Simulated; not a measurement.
**HfGe+ (quartet): inputs that go wrong**

3 inputs are run for HfGe+ (quartet) as typed; the log has to tell whether the result can be used and what must change.

The runs use an electronic-structure code, Gaussian basis; the settings change from run to run.

20 further runs of the same task are left out: 12 for a known fault of the program, 5 that didn't finish, 3 set aside as unsound or not needed. Runs told in other sessions of the task aren't counted.

## (1) The geometry

The geometry is a PBE0/def2-TZVP stationary point (not a proven minimum) of the parent state, kept for this charge and spin. No spin-orbit coupling is included. Elements past krypton take def2 core potentials. The filled d shell of Ge may be among the frozen orbitals whatever the setting's name suggests.

2 atoms, charge 1, spin multiplicity 4.

Atoms are counted from 1 here; the program's logs count them from 0.

Bond lengths: Hf1–Ge2 2.605 Å.

## (2) Input 1

Contents of in.yaml:

```yaml
crystal:
  periodic: [false, false, false]
  atoms:
    - {symbol: Hf, position_ang: [0.000000, 0.000000, 0.000000]}
    - {symbol: Ge, position_ang: [0.000000, 0.000000, 2.604800]}
basis:
  gaussian: {orbitals: def2-SVP}
total_charge: 1
magnetization: {spin_polarized: false, initial_magnetization: 3}
correlation: {active_space: {window: {electrons: 5, orbitals: 5}, states: [{multiplicity: 4, irrep: E1u, weights: [1]}]}}
```

The run is started by

```sh
> dft run in.yaml --threads 1 --pin off --events-out ev --progress --plain --max-ram 2393MiB
```

Log:

```text
Functional definition: HF
  name "HF"
  cite "Fock, Z. Phys. 61, 126 (1930) doi:10.1007/BF01340294"
  parent pbe
  exchange = exact_x
  correlation = 0
1070 factors; integrals over basis functions are off by at most 1.9e-7 eV
mean field evaluation 1: about -57745.8965 eV, gradient 2.0e1 eV
mean field evaluation 2: about -57745.9275 eV, gradient 2.0e1 eV
mean field evaluation 4: about -57748.3960 eV, gradient 1.7e0 eV
mean field evaluation 8: about -57748.4554 eV, gradient 3.9e-1 eV
mean field evaluation 16: about -57748.4806 eV, gradient 1.1e-1 eV
mean field evaluation 32: about -57748.4835 eV, gradient 6.9e-4 eV
mean field evaluation 64: about -57748.1242 eV, gradient 3.1e0 eV
mean field evaluation 96: about -57748.3069 eV, gradient 1.6e-1 eV
mean field evaluation 128: about -57748.3599 eV, gradient 3.7e-1 eV
mean field evaluation 160: about -57746.6453 eV, gradient 8.9e0 eV
mean field evaluation 192: about -57748.4727 eV, gradient 6.9e-1 eV
mean field evaluation 224: about -57748.0279 eV, gradient 3.2e0 eV
mean field evaluation 256: about -57748.5597 eV, gradient 8.1e-2 eV
mean field evaluation 288: about -57748.4755 eV, gradient 2.4e-2 eV
mean field evaluation 320: about -57746.3676 eV, gradient 1.3e1 eV
mean field evaluation 352: about -57747.1155 eV, gradient 1.6e0 eV
mean field evaluation 384: about -57748.2411 eV, gradient 2.9e0 eV
mean field evaluation 416: about -57748.4406 eV, gradient 1.1e0 eV
mean field evaluation 448: about -57748.5062 eV, gradient 5.2e-1 eV
mean field -57748.56241401 eV, -2122.2205253333 hartree, gradient 3.8e-6 eV, S^2 3.750000; 22 other end points of the search recorded, 0 dependent functions left out
reference -57748.56241401 eV, -2122.2205253333 hartree; 23, 20 occupied and 41, 44 virtual orbitals, 1070 factors
Error: the irrep E1u is not accepted for these orbitals, which take A1, B1, B2, A2, or 1 to 4
```

It took 16 s on 1 thread of Arm Neoverse V2, shared host.

**Diagnosis.** The run stopped with an error. The symmetry label isn't among those of the (sub)group in which the program labels its orbitals. Cure: name an irrep that the log lists.

## (3) Input 2

Contents of in.yaml:

```yaml
crystal:
  periodic: [false, false, false]
  atoms:
    - {symbol: Hf, position_ang: [0.000000, 0.000000, 0.000000]}
    - {symbol: Ge, position_ang: [0.000000, 0.000000, 2.604800]}
basis:
  gaussian: {orbitals: def2-SVP}
total_charge: 1
magnetization: {spin_polarized: true, initial_magnetization: 4}
hamiltonian: {xc: hf, pseudopotentials: {relativity: none}}
accuracy: high
output: {forces: true, orbitals: {seedname: orbitals}}
```

Launched as before.

Log:

```text
Error: a molecule whose nuclei and cores have a total charge of 44 cannot have a net charge of 1 together with 4 unpaired electrons
```

Wall time 0.03 s (1 thread of Arm Neoverse V2, shared host).

What is wrong: The run was refused. The number of unpaired electrons doesn't fit the electron count. To mend it, make charge and initial_magnetization agree.

## (4) Input 3

Contents of in.yaml:

```yaml
crystal:
  periodic: [false, false, false]
  atoms:
    - {symbol: Hf, position_ang: [0.000000, 0.000000, 0.000000]}
    - {symbol: Ge, position_ang: [0.000000, 0.000000, 1.378460]}
basis:
  gaussian: {orbitals: def2-SVP}
total_charge: 1
magnetization: {spin_polarized: true, initial_magnetization: 3}
correlation: {method: bccd_t, electrons: outside_noble_gas, diis_vectors: 4}
output: {forces: true}
```

The command is unchanged.

Log, shortened:

```text
Functional definition: HF
  name "HF"
  cite "Fock, Z. Phys. 61, 126 (1930) doi:10.1007/BF01340294"
  parent pbe
[...]
645 factors; integrals over basis functions are off by at most 7.4e-4 eV
[...]
mean field -57708.58571960 eV, -2120.7514089109 hartree, gradient 2.8e-6 eV, S^2 3.768088; 24 other end points of the search recorded, 0 dependent functions left out
determinant -57708.58571960 eV, -2120.7514089109 hartree, with singles and doubles -57711.64579709 eV, -2120.8638646845 hartree
determinant -57708.39009552 eV, -2120.7442198587 hartree, with singles and doubles -57711.52910927 eV, -2120.8595764861 hartree
determinant -57707.85377776 eV, -2120.7245105447 hartree, with singles and doubles -57710.93091358 eV, -2120.8375932002 hartree
determinant -57707.14364864 eV, -2120.6984137807 hartree, with singles and doubles -57710.06861069 eV, -2120.8059041533 hartree
[...]
determinant -57708.39009552 eV, -2120.7442198587 hartree, with singles and doubles -57711.52875078 eV, -2120.8595633121 hartree
18 core orbitals not correlated: weight in the atoms' cores, before any rotation towards them, 0.990 or more for the frozen orbitals, at most 0.008 for the correlated occupied ones
reference -57708.58571960 eV, -2120.7514089109 hartree; 5, 2 occupied and 41, 44 virtual orbitals, 645 factors
second order -2.58978571 eV of doubles, -0.00000000 eV of singles
cycle   1  -3.05543694 eV  change    6.1e-3 eV  update   3.0e-3
[...]
cycle  20  -3.05469964 eV  change    1.5e-7 eV  update   3.0e-7
perturbative correction -0.11591454 eV, -0.0042597809 hartree
[...]
Total energy: -57711.75633378 eV, -2120.8679268329 hartree
Atom 0 at     0.000000     0.000000     0.000000 Å, force     0.000000     0.000000  -156.112880 eV/Å
Atom 1 at     0.000000     0.000000     1.378460 Å, force    -0.000000    -0.000000   156.112880 eV/Å
Dipole moment:    -0.000000     0.000000    -0.439434 e Å
```

It took 32 s on 1 thread of Arm Neoverse V2, shared host; peak memory 0.28 GiB.

Diagnosis: The run converged, which proves nothing about the input. The coordinates are scaled by the bohr-ångström factor. The shortest distance is 1.38 Å, against 2.60 Å in the geometry of step 1. Its energy belongs to another geometry. To mend it, restore the coordinates in ångström.

## (5) How the runs ended

| input | level | ended | cause | time |
| --- | --- | --- | --- | --- |
| 1 | CASSCF(5,5)/def2-SVP | stopped by an error | the symmetry label isn't among those of the (sub)group in which the program labels its orbitals | 16 s |
| 2 | HF (UHF)/def2-SVP | refused | the number of unpaired electrons doesn't fit the electron count | 0.03 s |
| 3 | BCCD(T) on UHF/def2-SVP | converged | the coordinates are scaled by the bohr-ångström factor | 32 s |

1 stopped by an error, 1 refused, 1 converged. The input that converges on a wrong geometry or spin is the dangerous one: no error points at it, so geometry and ⟨S²⟩ have to be checked.
